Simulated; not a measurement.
# Mg2TeS (R3m): equation of state

How stiff is Mg2TeS in PBEsol, and what volume does it want? The cell is scaled to several volumes.

Program: an electronic-structure code. These are calculated values, not measurements. Logs are shortened: lines on timing, memory, paths and dates and some standing lists are left out, and cuts for length are marked.

## Step 1: The structure

The structure is trigonal, space group R3m (No. 160). The conventional cell has a = 4.310 Å, b = 4.310 Å, c = 21.245 Å, α = 90.00°, β = 90.00°, γ = 120.00°. Te (site symmetry 3m) has 4 Mg at 2.74 to 2.81 Å as nearest neighbours. S (site symmetry 3m) has 4 Mg at 2.47 to 2.58 Å as nearest neighbours. Mg (site symmetry 3m) has 1 S at 2.47 Å and 3 Te at 2.74 Å as nearest neighbours. Around Mg (site symmetry 3m) lie 3 S at 2.58 Å and 1 Te at 2.81 Å.

The cell comes from a database or a generator and needn't be the stable form of this composition.

## Step 2: Equation of state, PBEsol

Potentials or basis: all-electron LAPW, scalar-relativistic.

This step only gathers the single runs of the series.

Results:

```yaml
Equilibrium_volume: 27.58 Å³/atom
Bulk_modulus_at_fixed_shape_and_positions: 45 GPa
Pressure_derivative_of_the_bulk_modulus: 4.1
```

Energy against volume, from the lowest point:
```csv
volume (Å³/atom),energy (meV/atom)
26.766,3.29
27.336,0.00
27.905,0.19
28.475,3.53
29.044,9.68
29.614,18.39
30.183,29.37
```

Caveat: the cell was scaled at fixed shape and fractional positions, which overstates the stiffness of a crystal with free parameters, most of all of layers and chains. The run has no spin-orbit coupling, so splittings on Te are missing.

The PBEsol equation of state behind this (4 atoms in its input) took 3.8 min (wall time) on 2 threads of Arm Neoverse V1. The host was shared, and the program was a development build.
